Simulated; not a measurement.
# Ta: relaxing cell and atoms and elastic constants

Aim: for Ta, 2 runs in a chain (relaxing cell and atoms and elastic constants).

Program: an electronic-structure code. Level of theory: DFT PBE, scalar-relativistic, plane waves, PAW. These are calculated values, not measurements.

**Measured values to compare with.**

From “Pressure effects on the electronic structure and superconductivity of (TaNb)0.67(HfZrTi)0.33 high entropy alloy”, 2019, arxiv:1910.08312, for a bulk crystal of Ta: bulk modulus 194 GPa.

The runs below are set against these values where they give the same quantity.

## 1. The structure to begin with

Symmetry: Im-3m, No. 229, cubic system. Conventional cell: a = 3.310 Å, b = 3.310 Å, c = 3.310 Å, α = 90.00°, β = 90.00°, γ = 90.00°. Ta (site symmetry m-3m) has 8 Ta at 2.87 Å as nearest neighbours.

Structure file:

```
Ta
1.0
    -1.65500    1.65500    1.65500
     1.65500   -1.65500    1.65500
     1.65500    1.65500   -1.65500
Ta
1
Direct
  0.00000 0.00000 0.00000
```

## 2. Relaxing cell and atoms: Ta, no spin

The input, input.yaml:

```yaml
crystal:
  lattice:
    - [-1.655, 1.655, 1.655]
    - [1.655, -1.655, 1.655]
    - [1.655, 1.655, -1.655]
  atoms:
    - { symbol: Ta, position: [0.0, 0.0, 0.0] }
scf:
  occupations: { method: gaussian, width: 0.1 }
output:
  forces: true
  stress: true
  eigenvalues: true
  write_density: true
  write_potential: true
  elf: true
  volumetric_format: npy
kpoints:
  mp_grid: { grid: [54, 54, 54] }
hamiltonian:
  xc: pbe
relax:
  f_tol: 0.003
  max_steps: 60
  cell: { stress_tol: 0.02 }
```

Started as:

```
$ dft run input.yaml --threads 8 --pin off --max-ram 24576MiB --backend cpu --events-out ev --progress --plain --runs-dir out
```

Log (excerpt; [...] marks lines left out):

```text
Warning: RAYON_NUM_THREADS=8 ignored (pool sized by the plan → 8); use --threads N
[...]
Pseudopotentials: kind: paw
Pseudopotential: Ta, paw, valence charge 13, recommended cutoff 420 eV (normal), Ta.paw
Functional definition: PBE
[...]
Crystal: 1 atoms, lattice volume = 18.132 Å³
Basis set: ecut = 420 eV, 369 PW (Γ), exchange–correlation on 40×40×40 points (8 copies of the dense FFT grid, shifted against one another)
Bands: 11, of which v1, the nominal top of the filled ones, is band 7 counted from 1 (6 counted from 0)
Symmetry: 48 space group operations
Space group: Im-3m (ITA 229), of the structure as read, at distance tolerance 2.6e-5 Å
k-points: 3864 of 157464
[...]
SCF iter   1: F=—  HF=-9932.253223 eV  |F-HF|=—  |Δ(HF+E_count)|=         —  Δρ=2.11e-3  dr2=2.26e-4  ethr=1.77e-3  ⟨swp⟩=5.1  Hψ=237998  notcnv=0
[...]
relax step   1: F+E_penalty+E_count = -9932.25318219 eV  Δ(F+E_penalty+E_count) = +0.000e0 eV  max|allowed force component| = 0.000e0 eV/Å  Δτ_max = 0.0000 Å  P = +1.690 GPa  Ω = 18.132 Å³  (6 SCF iters, dr2 threshold 1.00e-7 eV, accepted)
[...]
relax step   4: F+E_penalty+E_count = -9932.25394012 eV  Δ(F+E_penalty+E_count) = -2.742e-6 eV  max|allowed force component| = 0.000e0 eV/Å  Δτ_max = 0.0000 Å  P = -0.001 GPa  Ω = 18.287 Å³  energy of the carried Pulay correction = -5.408e-5 eV  (2 SCF iters, dr2 threshold 7.95e-9 eV, accepted)
[...]
relax step   5: F+E_penalty+E_count = -9932.25399640 eV  Δ(F+E_penalty+E_count) = -5.628e-5 eV  max|allowed force component| = 0.000e0 eV/Å  Δτ_max = 0.0000 Å  P = +0.003 GPa  Ω = 18.287 Å³  stress off target by 3.10e-3 GPa  SCF on the basis re-selected at this cell (its energy is not [...]
SCF converged after 4 iterations
Free energy (F): -9932.253996 eV
[...]
E sigma→0 (E₀):  -9932.250710 eV
Entropy (-TS):   -0.006573 eV (-6.573 meV/atom)
Fermi energy:    18.314248 eV
[...]
--- Forces (eV/Å), atoms counted from 1 ---
  atom   1  Ta    -0.00000000     0.00000000     0.00000000
[...]
--- Stress (GPa, compression-positive) ---
        0.003095      -0.000000       0.000000
        0.000000       0.003095       0.000000
       -0.000000       0.000000       0.003095
  P = ⅓ Tr σ = 0.0031 GPa (0.031 kbar)
--- Band table (eV; the first three rows and the last of 3864) ---
  k-point 0: bands = ["-48.7941", "-14.7625", "-14.7625", "-14.7625", "10.4799", "19.0549", "19.0549", "19.0549", "22.2762", "22.2762", "32.8806"]
[...]
--- Relaxed structure (4 steps of the walk, 3 accepted, 1 SCFs on fresh bases) ---
  F+E_penalty+E_count = -9932.25399640 eV   max|allowed force component| = 0.000e0 eV/Å   (the final SCF, on the basis selected at the relaxed cell)
  cell:  # Å, volume = 18.2874 Å³
    - [-1.6597036758975683, 1.6597036758975683, 1.6597036758975683]
    - [1.6597036758975683, -1.6597036758975683, 1.6597036758975683]
    - [1.6597036758975683, 1.6597036758975683, -1.6597036758975683]
  atoms:
    - { symbol: Ta, position: [0.0, 0.0, 0.0] }
```

Wall time 22 s (8 threads of Intel Xeon Platinum 8488C (Sapphire Rapids), shared host); peak memory 1.3 GiB.

The steps of the relaxation:

| step | E - E(step 1) (eV/cell) | largest force component (eV/Å) | pressure (GPa) | volume (Å³) |
| --- | --- | --- | --- | --- |
| 1 | 0.0000 | 0.0000 | 1.69 | 18.13 |
| 2 | 0.0061 | 0.0000 | -4.61 | 18.74 |
| 3 | -0.0008 | 0.0000 | -0.06 | 18.29 |
| 4 | -0.0008 | 0.0000 | 0.00 | 18.29 |
| 5 | -0.0008 | 0.0000 | 0.00 | 18.29 |

Step 1 is the start. Step 5 repeats the geometry before it on a plane-wave basis chosen anew for that cell, so its energy need not be comparable with the rows above. Step 2 was tried and not accepted.

Lengths and angles in the start's conventional setting:

|  | before | after | change |
| --- | --- | --- | --- |
| a (Å) | 3.310 | 3.319 | +0.3 % |
| b (Å) | 3.310 | 3.319 | +0.3 % |
| c (Å) | 3.310 | 3.319 | +0.3 % |
| volume (Å³/atom) | 18.13 | 18.29 | +0.9 % |
| shortest distance (Å) | 2.867 | 2.875 | +0.3 % |
| space group (0.01 Å) | Im-3m | Im-3m | same |

Forces and stress were held to the start's 48 operations: a distortion of lower symmetry was not tested.

Axes a, b and c in the maps are those of this run's conventional cell (a, b, c = 3.319, 3.319, 3.319 Å).

Density in a lattice plane of the grid's cell (edges 3.32 and 3.32 Å, at 0.000 of the third edge), which holds Ta.

Values in e/Å³, 12 rows by 12 columns:
```
4.15 4.31 3.19 1.20 0.34 0.24 0.22 0.24 0.34 1.20 3.19 4.31
3.75 3.19 1.82 0.68 0.30 0.24 0.23 0.24 0.30 0.68 1.82 3.19
1.48 1.20 0.68 0.37 0.27 0.24 0.23 0.24 0.27 0.37 0.68 1.20
0.37 0.34 0.30 0.27 0.24 0.23 0.23 0.23 0.24 0.27 0.30 0.34
0.24 0.24 0.24 0.24 0.23 0.22 0.22 0.22 0.23 0.24 0.24 0.24
0.22 0.22 0.23 0.23 0.23 0.22 0.22 0.22 0.23 0.23 0.23 0.22
0.24 0.24 0.24 0.24 0.23 0.22 0.22 0.22 0.23 0.24 0.24 0.24
0.37 0.34 0.30 0.27 0.24 0.23 0.23 0.23 0.24 0.27 0.30 0.34
1.48 1.20 0.68 0.37 0.27 0.24 0.23 0.24 0.27 0.37 0.68 1.20
3.75 3.19 1.82 0.68 0.30 0.24 0.23 0.24 0.30 0.68 1.82 3.19
4.15 4.31 3.19 1.20 0.34 0.24 0.22 0.24 0.34 1.20 3.19 4.31
3.09 4.15 3.75 1.48 0.37 0.24 0.22 0.24 0.37 1.48 3.75 4.15
```
Columns run along the first of these edges and rows up along the second, over one cell in 12 and 12 even steps from the bottom left corner. Atoms in the plane (fractional): Ta at (0.00, 0.00).

ELF in the same plane.

Ten even steps from ' ' (0.00) to '@' (0.72):
```
..::++%%@@%%**--..::--++++++--::..--**%%@@%%++::
++**%%@@@@%%++--::--==++**++==--::--++%%@@@@%%**
%%@@@@@@%%**==::::--++******++--::::==**%%@@@@@@
@@@@%%##**==------==**######**==------==**##%%@@
****++++==------==++**######**++==------==++++**
------::::----==++**##########**++==----::::----
::::::::--==++******##****####******++==--::::::
::----==++++****##**************##****++++==----
====++++**########******++******########**++++==
++++****##########****++++++****##########****++
====++++**########******++******########**++++==
::----==++++****##**************##****++++==----
::::::::--==++******####****##******++==--::::::
------::::----==++**##########**++==----::::----
****++++==------==++**######**++==------==++++**
@@@@%%##**==------==**######**==------==**##%%@@
%%@@@@@@%%**==::::--++******++--::::==**%%@@@@@@
++**%%@@@@%%++--::--==++**++==--::--++%%@@@@%%**
..::++%%@@%%**--..::--++++++--::..--**%%@@%%++::
  ..==##@@%%**--..::--==++==--::..--**%%@@##==..
```
Columns run along the first of these edges and rows up along the second, over one cell in 24 and 20 even steps from the bottom left corner. Atoms in the plane (fractional): Ta at (0.00, 0.00).

Both are smooth fields of the valence electrons: close to the nuclei they are not physical.

Maxima of ELF outside the ion cores: 0.55 between the atoms, 1.8 Å from Ta.

## 3. Elastic constants

It takes the final geometry of step 2.

The input, input.yaml:

```yaml
crystal:
  lattice:
    - [-1.6597036759, 1.6597036759, 1.6597036759]
    - [1.6597036759, -1.6597036759, 1.6597036759]
    - [1.6597036759, 1.6597036759, -1.6597036759]
  atoms:
    - { symbol: Ta, position: [0.0, 0.0, 0.0] }
scf:
  occupations: { method: gaussian, width: 0.1 }
output:
  eigenvalues: true
kpoints:
  mp_grid: { grid: [54, 54, 54] }
hamiltonian:
  xc: pbe
elastic:
  mode: relaxed_ion
  amplitude: 0.005
  stencil: two_point
```

Started as:

```
$ dft run input.yaml --threads 8 --pin off --max-ram 24576MiB --backend cpu --events-out ev --progress --plain --runs-dir out
```

Log (excerpt; [...] marks lines left out):

```text
Warning: RAYON_NUM_THREADS=8 ignored (pool sized by the plan → 8); use --threads N
[...]
[... 3 set-up lines as earlier in the session ...]
[...]
Crystal: 1 atoms, lattice volume = 18.287 Å³
Basis set: ecut = 420 eV, 369 PW (Γ), exchange–correlation on 40×40×40 points (8 copies of the dense FFT grid, shifted against one another)
Bands: 11, of which v1, the nominal top of the filled ones, is band 7 counted from 1 (6 counted from 0)
[... 2 set-up lines as earlier in the session ...]
k-points: 3864 of 157464
[...]
SCF iter   1: F=—  HF=-9932.254032 eV  |F-HF|=—  |Δ(HF+E_count)|=         —  Δρ=2.09e-3  dr2=2.27e-4  ethr=1.77e-3  ⟨swp⟩=5.1  Hψ=237844  notcnv=0
[...]
  moduli (Voigt/Reuss/Hill, GPa): K = 195.05/195.05/195.05   G = 67.22/65.21/66.22   E = 178.46   ν = 0.348
  mechanically stable: yes (min eigenvalue of sym C = 76.37 GPa)
  strain η (Voigt 11):  stress-route row diagonal C_11 = 266.38 GPa, energy-path curvature d²(F+E_count+ΔE)/dδ²/Ω₀ = 266.39 GPa
         δ    σ_11 (GPa)             F (eV)   n_scf  n_hpsi   n_pw
    -5.000e-3      -1.3552       -9932.2536105       7  2139543    370   relax 0 steps, max|allowed force component| 0.00e0 eV/Å
     5.000e-3       1.3086       -9932.2536222       5  1693161    371   relax 0 steps, max|allowed force component| 0.00e0 eV/Å
  strain η (Voigt 23):  stress-route row diagonal C_44 = 76.37 GPa, energy-path curvature d²(F+E_count+ΔE)/dδ²/Ω₀ = 76.39 GPa
         δ    σ_23 (GPa)             F (eV)   n_scf  n_hpsi   n_pw
    -5.000e-3      -0.3818       -9932.2538874       7  4394994    370   relax 0 steps, max|allowed force component| 0.00e0 eV/Å
     5.000e-3       0.3818       -9932.2538874       5  3260834    370   relax 0 steps, max|allowed force component| 0.00e0 eV/Å
```

It took 2.4 min on 8 threads of Intel Xeon Platinum 8488C (Sapphire Rapids), shared host; peak memory 4.6 GiB.

What follows for a polycrystal (Hill averages; density 16.431 g/cm³):

| quantity | value |
| --- | --- |
| bulk modulus B | 195.1 GPa |
| shear modulus G | 66.2 GPa |
| B/G | 2.95 |
| universal anisotropy index | 0.15 |
| sound speeds v_l, v_t | 4153, 2008 m/s |
| Debye temperature Θ | 255 K |

Young's modulus by Cartesian direction:

```
direction  E (GPa)
(1, 0, 0)      147
(0, 1, 0)      147
(0, 0, 1)      147
(1, 1, 0)      185
(1, 0, 1)      185
(0, 1, 1)      185
(1, 1, 1)      203
```

## 4. Results

```
step  volume (Å³/atom)  pressure (GPa)  energy (eV)  gap on the mesh (eV)  time
   2             18.29             0.0    -9932.251                  0.00  22 s
```

| quantity | value |
| --- | --- |
| relaxed cell, step 2 (conventional) | a = 3.319 Å, b = 3.319 Å, c = 3.319 Å, α = 90.00°, β = 90.00°, γ = 90.00° |
| C11, C12, C44 (relaxed-ion) | 266, 159, 76 GPa |
| B, G, E (Hill) (relaxed-ion) | 195, 66, 178 GPa |
| Poisson ratio (relaxed-ion) | 0.35 |
| Debye temperature | 255 K |

What this shows: It is stable against strain: the least eigenvalue of C is 76 GPa. B/G = 2.95 lies over 1.75, which by Pugh's rule of thumb suggests ductile behaviour; Young's modulus ranges from about 147 to 203 GPa with direction. Measured bulk modulus of Ta: 194 GPa (quoted in “Pressure effects on the electronic structure and superconductivity of (TaNb)0.67(HfZrTi)0.33 high entropy alloy”, 2019, arxiv:1910.08312). This calculation gives 195 GPa (+0.5 %). The run is for a static lattice at zero temperature. The runs treat Ta without spin-orbit coupling.
